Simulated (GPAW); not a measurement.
# CdO2 (P-3m1) in GPAW: notebook, part 2 of 2

GPAW 26.7.0. The steps go on from the part before.

**3. Relaxation of cell and atoms, PBEsol+D3**

File run.py:

```python
from ase import Atoms
from ase.calculators.mixing import SumCalculator
from ase.filters import FrechetCellFilter
from ase.io import write
from ase.optimize import BFGS
from dftd3.ase import DFTD3
from gpaw import GPAW, PW, setup_paths

setup_paths.insert(0, '.')

atoms = Atoms(['Cd', 'O', 'O'],
              cell=[[3.4762295762, 0.0, 0.0],
                    [-1.7381147881, 3.0105031223, 0.0],
                    [0.0, 0.0, 4.148076]],
              scaled_positions=[[0.0, 0.0, 0.0],
                                [0.3333333333, 0.6666666667, 0.244219],
                                [0.6666666667, 0.3333333333, 0.755781]],
              pbc=True)

calc = GPAW(mode=PW(800),
            xc='PBEsol',
            kpts={'size': (7, 7, 5), 'gamma': True},
            occupations={'name': 'fermi-dirac', 'width': 0.05},
            nbands=22,
            convergence={'density': 1e-05, 'forces': 0.0001},
            maxiter=150,
            txt='gpaw.txt')
atoms.calc = SumCalculator([calc, DFTD3(method='pbesol', damping='d3zero')])
opt = BFGS(FrechetCellFilter(atoms), trajectory='relax.traj', logfile='-')
done = opt.run(fmax=0.02, steps=60)
calc.write('gs.gpw')
write('result.traj', atoms)
print('Converged:', done)
print('Cell:', atoms.cell.cellpar().round(4))
print('Volume:', round(atoms.get_volume(), 4))
print(atoms.get_scaled_positions().round(5))
```

Potentials or basis: PAW data sets generated in the run's folder for this functional, pw.

Command:

```sh
> gpaw-setup -f PBEsol Cd O
> OMP_NUM_THREADS=1 python run.py
```

gpaw.txt:

```text
__  _  _
 | _ |_)|_||  |
 |__||  | ||/\| - 26.7.0

Input parameters:
  mode=PW(ecut=800.0),
  convergence={'density': 1e-05, 'forces': 0.0001},
  kpts=MonkhorstPack(size=(7, 7, 5), gamma=True),
  maxiter=150,
  nbands=22,
  occupations=Occupations(name='fermi-dirac', width=0.05),
  xc=XC(name='PBEsol')

Diagonalizing LCAO Hamiltonian
Converting LCAO to pw mode

            O

         O

       Cd

Atoms  # Å, Bohr magnetons
|   | symbol |         x |        y |        z |    initial magnetic moments |
|---|--------|-----------|----------|----------|-----------------------------|
| 0 |     Cd |  0.000000 | 0.000000 | 0.000000 | ( 0.0000,  0.0000,  0.0000) |
| 1 |      O | -0.000000 | 2.007002 | 1.013039 | ( 0.0000,  0.0000,  0.0000) |
| 2 |      O |  1.738115 | 1.003501 | 3.135037 | ( 0.0000,  0.0000,  0.0000) |

Unit cell  # Å
| periodic |         x |        y |        z |  lengths |     angles |
|----------|-----------|----------|----------|----------|------------|
|      yes |  3.476230 | 0.000000 | 0.000000 | 3.476230 |  90.000000 |
|      yes | -1.738115 | 3.010503 | 0.000000 | 3.476230 |  90.000000 |
|      yes |  0.000000 | 0.000000 | 4.148076 | 4.148076 | 120.000000 |

Number of symmetries: 12
Symmetry operations  # r_c * U_cc + t_c -> r_c
|    | kind |            matrix            |
|----|------|------------------------------|
|  0 |  σ   |  1, 1, 0,  0,-1, 0,  0, 0, 1 |
|  1 |  S6  |  1, 1, 0, -1, 0, 0,  0, 0,-1 |
|  2 |  E   |  1, 0, 0,  0, 1, 0,  0, 0, 1 |
|  3 |  C2  |  1, 0, 0, -1,-1, 0,  0, 0,-1 |
|  4 |  C2  |  0, 1, 0,  1, 0, 0,  0, 0,-1 |
|  5 |  C3  |  0, 1, 0, -1,-1, 0,  0, 0, 1 |
|  6 |  S6  |  0,-1, 0,  1, 1, 0,  0, 0,-1 |
|  7 |  σ   |  0,-1, 0, -1, 0, 0,  0, 0, 1 |
|  8 |  σ   | -1, 0, 0,  1, 1, 0,  0, 0, 1 |
|  9 |  i   | -1, 0, 0,  0,-1, 0,  0, 0,-1 |
| 10 |  C3  | -1,-1, 0,  1, 0, 0,  0, 0, 1 |
| 11 |  C2  | -1,-1, 0,  0, 1, 0,  0, 0,-1 |
[... 134 lines left out ...]
SCF iterations
|iter     | |      energy | eigst |  dens |force |
|---------|-|-------------|-------|-------|------|
|iter:   1| |  -13.743418 | -0.38 |       |      |
|iter:   2| |  -13.039521 | -2.08 | -0.96 |      |
|iter:   3| |  -12.024378 | -1.58 | -1.06 |      |
|iter:   4| |  -11.971884 | -3.09 | -1.47 |      |
|iter:   5| |  -11.959850 | -3.34 | -1.66 |      |
|iter:   6| |  -11.959212 | -4.29 | -2.36 |      |
|iter:   7| |  -11.959248c| -5.77 | -3.03 |      |
|iter:   8| |  -11.959254c| -6.95 | -3.55 |      |
|iter:   9| |  -11.959254c| -7.74c| -4.11 |      |
|iter:  10| |  -11.959254c| -8.01c| -4.84 |      |
|iter:  11| |  -11.959254c| -8.73c| -5.31c|      |
|iter:  12| |  -11.959254c| -9.44c| -6.21c|-3.98 |
|iter:  13| |  -11.959254c|-10.34c| -6.74c|-4.47c|

Converged in 13 steps
Energy contributions relative to reference atoms: (reference = -156170.244223)

Energy contributions:
  Kinetic:          11.563912
  Coulomb:         -12.338574
  Zero:              0.469487
  External:          0.000000
  Xc:              -11.632792
  Entropy:          -0.042575
  Spinorbit:         0.000000
  ----------------------------
  Free energy:     -11.980542
  Extrapolated:    -11.959254
[... 49 lines left out ...]
         O

       Cd

Atoms  # Å, Bohr magnetons
|   | symbol |         x |        y |         z |    initial magnetic moments |
|---|--------|-----------|----------|-----------|-----------------------------|
| 0 |     Cd | -0.000000 | 0.000000 | -0.000000 | ( 0.0000,  0.0000,  0.0000) |
| 1 |      O | -0.000000 | 1.996034 |  1.003486 | ( 0.0000,  0.0000,  0.0000) |
| 2 |      O |  1.728616 | 0.998017 |  3.124203 | ( 0.0000,  0.0000,  0.0000) |

Unit cell  # Å
| periodic |         x |        y |         z |  lengths |     angles |
|----------|-----------|----------|-----------|----------|------------|
|      yes |  3.457232 | 0.000000 | -0.000000 | 3.457232 |  90.000000 |
|      yes | -1.728616 | 2.994051 |  0.000000 | 3.457232 |  90.000000 |
|      yes | -0.000000 | 0.000000 |  4.127689 | 4.127689 | 120.000000 |
[... 890 lines left out ...]
SCF iterations
|iter     | |      energy | eigst |  dens |force |
|---------|-|-------------|-------|-------|------|
|iter:   1| |  -12.287937 | -1.00 |       |      |
|iter:   2| |  -12.264883 | -3.79 | -1.70 |      |
|iter:   3| |  -12.157146 | -2.23 | -1.74 |      |
|iter:   4| |  -12.156523 | -4.03 | -2.62 |      |
|iter:   5| |  -12.156293c| -4.94 | -2.93 |      |
|iter:   6| |  -12.156290c| -6.39 | -3.18 |      |
|iter:   7| |  -12.156290c| -8.16c| -4.26 |      |
|iter:   8| |  -12.156291c| -8.39c| -4.89 |      |
|iter:   9| |  -12.156291c| -8.95c| -5.38c|      |
|iter:  10| |  -12.156291c| -9.63c| -6.17c|-3.99 |
|iter:  11| |  -12.156291c|-10.31c| -6.59c|-4.21c|

Converged in 11 steps
Energy contributions relative to reference atoms: (reference = -156170.244223)

Energy contributions:
  Kinetic:          20.196497
  Coulomb:         -18.778695
  Zero:              0.436253
  External:          0.000000
  Xc:              -13.991776
  Entropy:          -0.037138
  Spinorbit:         0.000000
  ----------------------------
  Free energy:     -12.174860
  Extrapolated:    -12.156291
[... 1199 lines left out ...]
SCF iterations
|iter     | |      energy | eigst |  dens |force |
|---------|-|-------------|-------|-------|------|
|iter:   1| |  -12.289361 | -2.04 |       |      |
|iter:   2| |  -12.287869 | -4.80 | -2.27 |      |
|iter:   3| |  -12.281370c| -3.56 | -2.31 |      |
|iter:   4| |  -12.281376c| -5.07 | -3.05 |      |
|iter:   5| |  -12.281340c| -6.09 | -3.46 |      |
|iter:   6| |  -12.281349c| -7.37 | -3.69 |      |
|iter:   7| |  -12.281348c| -8.29c| -4.96 |      |
|iter:   8| |  -12.281348c| -9.09c| -5.44c|      |
|iter:   9| |  -12.281348c| -9.89c| -6.17c|-3.93 |
|iter:  10| |  -12.281348c|-10.59c| -6.93c|-5.13c|

Converged in 10 steps
Energy contributions relative to reference atoms: (reference = -156170.244223)

Energy contributions:
  Kinetic:          23.667717
  Coulomb:         -21.743404
  Zero:              0.429730
  External:          0.000000
  Xc:              -14.625273
  Entropy:          -0.020236
  Spinorbit:         0.000000
  ----------------------------
  Free energy:     -12.291466
  Extrapolated:    -12.281348
[... 48 lines left out ...]
         O

       Cd

Atoms  # Å, Bohr magnetons
|   | symbol |         x |         y |         z |    initial magnetic moments |
|---|--------|-----------|-----------|-----------|-----------------------------|
| 0 |     Cd | -0.000000 | -0.000000 | -0.000000 | ( 0.0000,  0.0000,  0.0000) |
| 1 |      O | -0.000000 |  1.913331 |  1.045785 | ( 0.0000,  0.0000,  0.0000) |
| 2 |      O |  1.656993 |  0.956666 |  2.587911 | ( 0.0000,  0.0000,  0.0000) |

Unit cell  # Å
| periodic |         x |        y |         z |  lengths |     angles |
|----------|-----------|----------|-----------|----------|------------|
|      yes |  3.313987 | 0.000000 | -0.000000 | 3.313987 |  90.000000 |
|      yes | -1.656993 | 2.869997 |  0.000000 | 3.313987 |  90.000000 |
|      yes | -0.000000 | 0.000000 |  3.633696 | 3.633696 | 120.000000 |
[... 227 lines left out ...]
         O

       Cd

Atoms  # Å, Bohr magnetons
|   | symbol |         x |         y |         z |    initial magnetic moments |
|---|--------|-----------|-----------|-----------|-----------------------------|
| 0 |     Cd | -0.000000 | -0.000000 | -0.000000 | ( 0.0000,  0.0000,  0.0000) |
| 1 |      O | -0.000000 |  1.925734 |  1.026770 | ( 0.0000,  0.0000,  0.0000) |
| 2 |      O |  1.667735 |  0.962867 |  2.552077 | ( 0.0000,  0.0000,  0.0000) |

Unit cell  # Å
| periodic |         x |        y |         z |  lengths |     angles |
|----------|-----------|----------|-----------|----------|------------|
|      yes |  3.335470 | 0.000000 | -0.000000 | 3.335470 |  90.000000 |
|      yes | -1.667735 | 2.888601 |  0.000000 | 3.335470 |  90.000000 |
|      yes | -0.000000 | 0.000000 |  3.578848 | 3.578848 | 120.000000 |
[... 227 lines left out ...]
         O

       Cd

Atoms  # Å, Bohr magnetons
|   | symbol |         x |         y |         z |    initial magnetic moments |
|---|--------|-----------|-----------|-----------|-----------------------------|
| 0 |     Cd | -0.000000 | -0.000000 | -0.000000 | ( 0.0000,  0.0000,  0.0000) |
| 1 |      O | -0.000000 |  1.930250 |  1.011120 | ( 0.0000,  0.0000,  0.0000) |
| 2 |      O |  1.671645 |  0.965125 |  2.538692 | ( 0.0000,  0.0000,  0.0000) |

Unit cell  # Å
| periodic |         x |        y |         z |  lengths |     angles |
|----------|-----------|----------|-----------|----------|------------|
|      yes |  3.343291 | 0.000000 | -0.000000 | 3.343291 |  90.000000 |
|      yes | -1.671645 | 2.895375 |  0.000000 | 3.343291 |  90.000000 |
|      yes | -0.000000 | 0.000000 |  3.549812 | 3.549812 | 120.000000 |
[... 227 lines left out ...]
         O

       Cd

Atoms  # Å, Bohr magnetons
|   | symbol |         x |         y |         z |    initial magnetic moments |
|---|--------|-----------|-----------|-----------|-----------------------------|
| 0 |     Cd | -0.000000 | -0.000000 | -0.000000 | ( 0.0000,  0.0000,  0.0000) |
| 1 |      O | -0.000000 |  1.929760 |  1.005714 | ( 0.0000,  0.0000,  0.0000) |
| 2 |      O |  1.671221 |  0.964880 |  2.539201 | ( 0.0000,  0.0000,  0.0000) |

Unit cell  # Å
| periodic |         x |        y |         z |  lengths |     angles |
|----------|-----------|----------|-----------|----------|------------|
|      yes |  3.342443 | 0.000000 | -0.000000 | 3.342443 |  90.000000 |
|      yes | -1.671221 | 2.894641 |  0.000000 | 3.342443 |  90.000000 |
|      yes | -0.000000 | 0.000000 |  3.544915 | 3.544915 | 120.000000 |
[... 215 lines left out ...]
Forces  # eV/Ang
|        x |        y |        z |
|----------|----------|----------|
|  0.00000 |  0.00000 |  0.00000 |  # Cd   0
| -0.00000 |  0.00000 |  0.00348 |  # O    1
|  0.00000 | -0.00000 | -0.00348 |  # O    2

# Writing to gs.gpw (mode='')
```

Results:

```
Free energy                            : -12.7546 eV
Relaxed volume                         : 11.43 Å³/atom
Relaxed cell                           : a = 3.342 Å, b = 3.342 Å, c = 3.545 Å, α = 90.00°, β = 90.00°, γ = 120.00°
Space group after relaxing (to 0.05 Å) : P-3m1 (No. 164)
Energy gained by relaxing              : 145.0 meV/atom
Ionic steps                            : 14
Pressure after relaxing                : -0.1 GPa
Largest force after relaxing           : 0.007 eV/Å
Band gap on the k mesh                 : none (metal or under the smearing width)
Dispersion energy per atom             : -0.150 eV
```

Forces in eV/Å, atoms in the order of the input:
```
Cd   0.000  0.000  0.000
O    0.000  0.000 -0.007
O    0.000  0.000  0.007
```

Step by step:
```tsv
step	energy change (eV)	largest force (eV/Å)	pressure (GPa)	volume (Å³)
1	0.0000	0.3218	-12.31	43.41
2	-0.0526	0.2274	-11.19	42.73
3	-0.2119	0.6550	1.95	37.73
4	-0.2274	0.4533	-1.43	38.54
5	-0.2387	0.4134	-2.06	38.52
6	-0.3682	0.4169	-6.85	36.40
7	-0.3962	0.2404	-4.41	35.80
8	-0.4144	0.1543	1.37	34.02
9	-0.4172	0.0359	0.55	34.46
10	-0.4189	0.0697	0.13	34.51
11	-0.4258	0.1378	-0.80	34.56
12	-0.4326	0.1221	-0.97	34.48
13	-0.4347	0.0513	-0.48	34.36
14	-0.4349	0.0066	-0.07	34.30
```

Final structure:
```
Cd O
1.0
     3.34244    0.00000    0.00000
    -1.67122    2.89464    0.00000
     0.00000    0.00000    3.54491
Cd O
1 2
Direct
  0.00000 0.00000 0.00000
  0.33333 0.66667 0.28371
  0.66667 0.33333 0.71629
```

Levels at points of the mesh, in eV from the Fermi level:
```csv
k point,band 8,band 9,band 10,band 11,band 12,band 13,band 14,band 15,band 16,band 17
"(0.00, 0.00, 0.00)",-2.56,-1.21,-1.21,-0.50,-0.50,-0.06,3.49,8.96,13.91,13.91
```

Caveat: the real-space grid changes only in steps as the cell moves; the volume moved by over 15 % at a fixed basis, so the end points are rough; pairwise dispersion overbinds metals, which lowers pressure and volume.
